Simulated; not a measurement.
# AgB2: response to strain

AgB2 is deformed so: equal xx and yy strain of -2 %. What stress and forces result, by LAPW, PAW and all-electron datasets made for the crystal?

Computed with an electronic-structure code (DFT PBEsol, scalar-relativistic, unless a step's input says otherwise).

### Step 1. The structure to begin with

Symmetry: P6/mmm, No. 191, hexagonal system. Conventional cell: a = 3.000 Å, b = 3.000 Å, c = 3.240 Å, α = 90.00°, β = 90.00°, γ = 120.00°. Around Ag (site symmetry 6/mmm) lie 12 B at 2.37 Å. B (site symmetry -6m2) has 3 B at 1.73 Å and 6 Ag at 2.37 Å as nearest neighbours.

Structure file:

```cif
data_structure
_symmetry_space_group_name_H-M 'P6/mmm'
_symmetry_Int_Tables_number 191
_cell_length_a 3.0000
_cell_length_b 3.0000
_cell_length_c 3.2400
_cell_angle_alpha 90.000
_cell_angle_beta 90.000
_cell_angle_gamma 120.000
_cell_volume 25.25
loop_
_atom_site_label
_atom_site_type_symbol
_atom_site_symmetry_multiplicity
_atom_site_Wyckoff_symbol
_atom_site_fract_x
_atom_site_fract_y
_atom_site_fract_z
_atom_site_occupancy
Ag1 Ag 1 a 0.00000 0.00000 0.00000 1
B1 B 2 d 0.33333 0.66667 0.50000 1
```

The file gives the conventional cell by its symmetry; the runs use the cell typed in the input.

Atoms are numbered in the order of the input: Ag1, B2, B3.

### Step 2. After the deformation

Space group P6/mmm before, P6/mmm after.

### Step 3. LAPW, all electrons

input.yaml

```yaml
crystal:
  lattice:
    - [2.9400016077, 0.0, 0.0]
    - [-1.4700008039, 2.5461160795, 0.0]
    - [0.0, 0.0, 3.24]
  atoms:
    - { symbol: Ag, position: [0.0, 0.0, 0.0] }
    - { symbol: B, position: [0.3333333333, 0.6666666667, 0.5] }
    - { symbol: B, position: [0.6666666667, 0.3333333333, 0.5] }
kpoints:
  mp_grid: { grid: [16, 16, 13] }
  band_path:
    path:
      - [0.0, 0.0, 0.0]
      - [0.5, 0.0, 0.0]
      - [0.3333333333, 0.3333333333, 0.0]
      - [0.0, 0.0, 0.0]
      - [0.0, 0.0, 0.5]
      - [0.5, 0.0, 0.5]
      - [0.3333333333, 0.3333333333, 0.5]
      - [0.0, 0.0, 0.5]
      - [0.5, 0.0, 0.5]
    npoints: 5
scf:
  occupations: { method: fermi_dirac, width: 0.05 }
hamiltonian:
  xc: pbesol
  pseudopotentials: { kind: all_electron, lapw: { basis_error: 0.001 } }
output:
  forces: true
  stress: true
  eigenvalues: true
```

Launch:

```sh
$ dft run input.yaml --threads 1 --pin off --max-ram 4096MiB --backend cpu --events-out ev --progress --plain --runs-dir out
```

The program printed, cut to the lines that bear on the results:

```text
LAPW: plane waves up to 9.307 Å⁻¹, error target 1.0e-3 eV per atom; small_component_spin mean_spin; B in spheres of 0.849 Å, 5 of its electrons in bands, Dirac shells []; Ag in spheres of 1.256 Å, 29 of its electrons in bands, Dirac shells []
[...]
Pseudopotentials: kind: all_electron
Pseudopotential: Ag, LAPW, valence charge 29, Koelling and Harmon's equation, gaussian nucleus
Pseudopotential: B, LAPW, valence charge 5, Koelling and Harmon's equation, gaussian nucleus
Functional definition: PBEsol
[...]
Crystal: 3 atoms, lattice volume = 24.253 Å³
Basis set: ecut = 329.99981837032306 eV, 339 PW (Γ), exchange–correlation at level 2
Bands: 24, of which v1, the nominal top of the filled ones, is band 20 counted from 1 (19 counted from 0)
Symmetry: 24 space group operations
Space group: P6/mmm (ITA 191), of the structure as read, at distance tolerance 2.9e-5 Å
k-points: 210 of 3328
[...]
SCF iter   1: F=—  HF=-145935.912213 eV  |F-HF|=—  |Δ(HF+E_count)|=         —  Δρ=1.60e-1  dr2=1.10e1  ethr=2.81e-2  ⟨swp⟩=2.0  Hψ=33772  notcnv=0
[...]
the basis was enlarged: its passes take 187.4 KiB over the memory plan, 1 of 1 planned eigensolver slots
[...]
SCF iter   8: F=-145931.050095 eV  HF=-145931.050095 eV  |F-HF|=5.27e-9  |Δ(HF+E_count)|=   2.21e-7  Δρ=7.82e-6  dr2=1.00e-8  ethr=6.04e-10  ⟨swp⟩=2.0  Hψ=13575  notcnv=0
[...]
NSCF: frozen V_eff on 41 k-points
SCF converged after 8 iterations
Free energy (F): -145931.050095 eV
[...]
E sigma→0 (E₀):  -145931.044327 eV
Entropy (-TS):   -0.011536 eV (-3.845 meV/atom)
Fermi energy:    20.592682 eV
[...]
--- Forces (eV/Å), atoms counted from 1 ---
  atom   1  Ag    -0.00000000     0.00000000     0.00000000
  atom   2  B     -0.00000000     0.00000000     0.00000000
  atom   3  B      0.00000000    -0.00000000     0.00000000
[...]
--- Stress (GPa, compression-positive) ---
       53.788444      -0.000000      -0.000000
       -0.000000      53.788444       0.000000
       -0.000000       0.000000      81.921362
  P = ⅓ Tr σ = 63.1661 GPa (631.661 kbar)
--- Band table (eV; the first three rows and the last of 210) ---
  k-point 0: bands = ["-335.8291", "-335.8291", "-335.7843", "-335.7843", "-335.7587", "-150.7666", "-150.7413", "-72.5712", "-36.0788", "-36.0788", "-36.0564", "5.7716", "13.0661", "13.7507", "13.7507", "15.3800", "15.3800", "16.8910", "21.7167", "21.7167", "26.2134", "26.4170", [...]
[...]
```

Wall time 21 s (1 thread of Intel Xeon 6975P-C (Granite Rapids), shared host); peak memory 0.64 GiB.

Read from it: pressure 63.17 GPa; no gap.

### Step 4. Frozen-core PAW

input.yaml

```yaml
crystal:
  lattice:
    - [2.9400016077, 0.0, 0.0]
    - [-1.4700008039, 2.5461160795, 0.0]
    - [0.0, 0.0, 3.24]
  atoms:
    - { symbol: Ag, position: [0.0, 0.0, 0.0] }
    - { symbol: B, position: [0.3333333333, 0.6666666667, 0.5] }
    - { symbol: B, position: [0.6666666667, 0.3333333333, 0.5] }
kpoints:
  mp_grid: { grid: [16, 16, 13] }
scf:
  occupations: { method: fermi_dirac, width: 0.05 }
hamiltonian:
  xc: pbesol
  pseudopotentials: { kind: paw }
output:
  forces: true
  stress: true
  eigenvalues: true
  efg: { contact_densities: true }
```

Launch:

```sh
$ dft run input.yaml --threads 1 --pin off --max-ram 4096MiB --backend cpu --events-out ev --progress --plain --runs-dir out
```

The program printed, cut to the lines that bear on the results:

```text
Ag: output.efg is read without spin–orbit coupling, which moves field gradients at and beside such atoms by some per cent and up to a factor of two; PAW files take it under magnetization.noncollinear and magnetization.spin_orbit
[...]
Pseudopotentials: kind: paw
Pseudopotential: Ag, paw, valence charge 19, recommended cutoff 420 eV (normal)
Pseudopotential: B, paw, valence charge 3, recommended cutoff 420 eV (normal)
[... 1 set-up line as earlier in the session ...]
[...]
Crystal: 3 atoms, lattice volume = 24.253 Å³
Basis set: ecut = 420 eV, 455 PW (Γ), exchange–correlation on 40×40×48 points (8 copies of the dense FFT grid, shifted against one another)
Bands: 17, of which v1, the nominal top of the filled ones, is band 13 counted from 1 (12 counted from 0)
[... 2 set-up lines as earlier in the session ...]
k-points: 210 of 3328
[...]
--- Stress (GPa, compression-positive) ---
       53.895312      -0.000000      -0.000000
       -0.000000      53.895312       0.000000
       -0.000000       0.000000      81.989364
  P = ⅓ Tr σ = 63.2600 GPa (632.600 kbar)
--- PAW observables at the nuclei: V_zz in 10²¹ V/m², potentials from the cell's mean, atoms counted from 1 ---
  atom   1  Ag V_zz =    -7.793694   η = 0.0000   by run symmetry: allowed
            electrostatic potential = -7484.024580 V   contact ρ = 946994.514576 e/Å³
  atom   2  B  V_zz =    +2.757229   η = 0.0000   by run symmetry: allowed
            electrostatic potential = -337.223500 V   contact ρ = 482.371881 e/Å³
  atom   3  B  V_zz =    +2.757229   η = 0.0000   by run symmetry: allowed
            electrostatic potential = -337.223500 V   contact ρ = 482.371881 e/Å³
--- Band table (eV; the first three rows and the last of 210) ---
  k-point 0: bands = ["-73.7609", "-37.2733", "-37.2733", "-37.2441", "4.5775", "11.8765", "12.5572", "12.5572", "14.1899", "14.1899", "15.7023", "20.5250", "20.5250", "25.0185", "25.2306", "25.2306", "27.1108"]
[...]
```

Wall time 3 s (1 thread of Intel Xeon 6975P-C (Granite Rapids), shared host); peak memory 0.42 GiB.

Result: pressure 63.26 GPa; no gap; Vzz Ag1 -7.79 (η = 0.00), B2 2.76 (η = 0.00) (10²¹ V/m²).

### Step 5. Datasets made for this crystal

input.yaml: that of step 4 with these lines changed.

```diff
@@ -15,3 +15,3 @@
   xc: pbesol
-  pseudopotentials: { kind: paw }
+  pseudopotentials: { kind: all_electron, datasets: crystal }
 output:
```

Launch:

```sh
$ dft run input.yaml --threads 1 --pin off --max-ram 4096MiB --backend cpu --events-out ev --progress --plain --runs-dir out
```

The program printed, cut to the lines that bear on the results:

```text
[...]
Ag: output.efg is read without spin–orbit coupling, which moves field gradients at and beside such atoms by some per cent and up to a factor of two; PAW files take it under magnetization.noncollinear and magnetization.spin_orbit
[...]
[... 1 set-up line as earlier in the session ...]
Pseudopotential: Ag, paw, valence charge 19, recommended cutoff 380 eV (normal), Koelling and Harmon's equation, gaussian nucleus
Pseudopotential: B, paw, valence charge 3, recommended cutoff 380 eV (normal), Koelling and Harmon's equation, gaussian nucleus
[... 1 set-up line as earlier in the session ...]
[...]
Crystal: 3 atoms, lattice volume = 24.253 Å³
Basis set: ecut = 380 eV, 395 PW (Γ), exchange–correlation on 40×40×48 points (8 copies of the dense FFT grid, shifted against one another)
Bands: 13, of which v1, the nominal top of the filled ones, is band 9 counted from 1 (8 counted from 0)
[... 1 set-up line as earlier in the session ...]
[...]
--- Stress (GPa, compression-positive) ---
       53.790305      -0.000000      -0.000000
       -0.000000      53.790305       0.000000
       -0.000000       0.000000      81.919881
  P = ⅓ Tr σ = 63.1668 GPa (631.668 kbar)
  It holds what live shells' own plane waves past their cutoff add
--- PAW observables at the nuclei: V_zz in 10²¹ V/m², potentials from the cell's mean, atoms counted from 1 ---
  atom   1  Ag V_zz =    -7.776767   η = 0.0000   by run symmetry: allowed
            electrostatic potential = -7481.998832 V   contact ρ = 946988.072363 e/Å³
  atom   2  B  V_zz =    +2.768257   η = 0.0000   by run symmetry: allowed
            electrostatic potential = -336.398228 V   contact ρ = 482.397424 e/Å³
  atom   3  B  V_zz =    +2.768257   η = 0.0000   by run symmetry: allowed
            electrostatic potential = -336.398228 V   contact ρ = 482.397424 e/Å³
--- Band table (eV; the first three rows and the last of 210) ---
  k-point 0: bands = ["5.7715", "13.0660", "13.7509", "13.7509", "15.3800", "15.3800", "16.8909", "21.7165", "21.7165", "26.2134", "26.4170"]
[...]
```

Wall time 12 s (1 thread of Intel Xeon 6975P-C (Granite Rapids), shared host); peak memory 0.67 GiB.

In short: pressure 63.17 GPa; no gap; Vzz Ag1 -7.78 (η = 0.00), B2 2.77 (η = 0.00) (10²¹ V/m²).

### Step 6. Side by side

Stress (GPa, compression positive):

| method | xx | yy | zz | yz | xz | xy |
| --- | --- | --- | --- | --- | --- | --- |
| LAPW | 53.79 | 53.79 | 81.92 | 0.00 | 0.00 | 0.00 |
| PAW | 53.90 | 53.90 | 81.99 | 0.00 | 0.00 | 0.00 |
| crystal datasets | 53.79 | 53.79 | 81.92 | 0.00 | 0.00 | 0.00 |

| method | pressure (GPa) | Vzz Ag1 (10²¹ V/m²) | Vzz B2 (10²¹ V/m²) | SCF cycles, all passes |
| --- | --- | --- | --- | --- |
| LAPW | 63.17 | – | – | 8 |
| PAW | 63.26 | -7.79 | 2.76 | 6 |
| crystal datasets | 63.17 | -7.78 | 2.77 | 8 |

### Step 7. Outcome

| quantity | value |
| --- | --- |
| pressure | LAPW 63.17, PAW 63.26, crystal datasets 63.17 GPa |
| largest shear or deviatoric stress (LAPW) | 18.76 GPa |

**Reading.** The largest part of the stress beyond the pressure is 18.76 GPa in size, in the zz component; the atoms are carried along and not relaxed. No run of the undeformed cell stands beside it, so the pressure holds what the given cell had before the change. PAW: stress within 0.11 GPa of LAPW. Crystal datasets: stress within 0.01 GPa of LAPW.
